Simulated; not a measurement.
CrN, 2 atoms in the cell. The typed cell holds 2 atoms: a = 2.672 Å, b = 2.672 Å, c = 2.579 Å, α = 90.00°, β = 90.00°, γ = 120.00°. The cell comes from a database or a generator and needn't be the stable form of this composition. The cell isn't the ideal one: atoms moved at random, drawn with an rms of 0.05 Å.

```yaml
Program: an electronic-structure code
Task: single point
Functional: PBE
Potentials_or_basis: built-in PAW
Cutoff: "420 eV (not typed: the program's choice for these potentials)"
k_mesh: 11 × 11 × 10
Occupations: fermi-dirac, width 0.05 eV
Spin: collinear spin, ferromagnetic start
Starting_moments: "[3.0, 0.0] μB"
```

Potentials or basis: built-in PAW.

The run is started by

```sh
$ dft run input.yaml --threads 2 --pin off --max-ram 5120MiB --backend cpu --events-out ev --progress --plain --runs-dir out
```

Hardware: 2 threads of Intel(R) Xeon(R) Platinum 8488C (Sapphire Rapids), with other jobs on the host.

How long does it take, and how much memory?

Run time: 29 s on 2 threads of Intel(R) Xeon(R) Platinum 8488C (Sapphire Rapids), with other jobs on the host, peak memory 0.63 GiB. Counts: scf iterations 14, plane waves 315, k points 606, bands 15.
